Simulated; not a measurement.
Crystal: TaCo.

```
Ta Co
1.0
     3.06840    0.00000    0.00000
     0.00000    3.06840    0.00000
     0.00000    0.00000    3.06840
Ta Co
1 1
Cartesian
  0.0000 0.0000 0.0000
  1.5342 1.5342 1.5342
```

The cell comes from a database or a generator and needn't be the stable form of this composition.

- Program: an electronic-structure code
- Task: relaxation of cell and atoms
- Functional: BLYP
- Potentials or basis: built-in PAW
- Cutoff: 420 eV (not typed: the program's choice for these potentials)
- k mesh: 9 × 9 × 9
- Occupations: fermi-dirac, width 0.05 eV
- Spin: collinear spin, ferromagnetic start
- Starting moments: [0.0, 2.0] μB

At the start: volume 14.44 Å³/atom.

Question: Where does the relaxation end?

Answer: It ends after 7 steps and the volume is 15.10 Å³/atom (+4.6 %); space group Pm-3m (No. 221, to 0.05 Å); moment 1.73 μB per cell.

The path:
| step | energy change (eV) | largest force (eV/Å) | volume (Å³) |
| --- | --- | --- | --- |
| 1 | 0.0000 | 0.0000 | 28.89 |
| 2 | -0.0171 | 0.0000 | 31.15 |
| 3 | -0.0354 | 0.0000 | 30.25 |
| 4 | -0.0355 | 0.0000 | 30.19 |
| 5 | -0.0367 | 0.0000 | 30.19 |
| 6 | -0.0367 | 0.0000 | 30.20 |
| 7 | -0.0367 | 0.0000 | 30.20 |

Final structure:
```yaml
crystal:
  lattice:
    - [3.11426, 0.00000, 0.00000]
    - [0.00000, 3.11426, 0.00000]
    - [0.00000, 0.00000, 3.11426]
  atoms:
    - { symbol: Ta, position: [0.00000, 0.00000, 0.00000] }
    - { symbol: Co, position: [0.50000, 0.50000, 0.50000] }
```

Caveat: the plane-wave basis is chosen anew once the cell has moved, so the energies of steps on either side of that aren't comparable; the PAW data sets come from PBE, with cores solved anew for the run's functional, which leaves a small shift of forces and pressure.

Timing: the BLYP cell relaxation behind this (2 atoms in its input) took 34 s (wall time) on 2 threads of Intel Xeon at 2.5 GHz (Skylake/Cascade Lake), with a peak memory of 0.38 GiB. Command: `dft run input.yaml --threads 2 --pin off --max-ram 5632MiB --backend cpu --events-out ev --progress --plain --runs-dir out`. The host was shared, so the time is rough. The program was a development build.
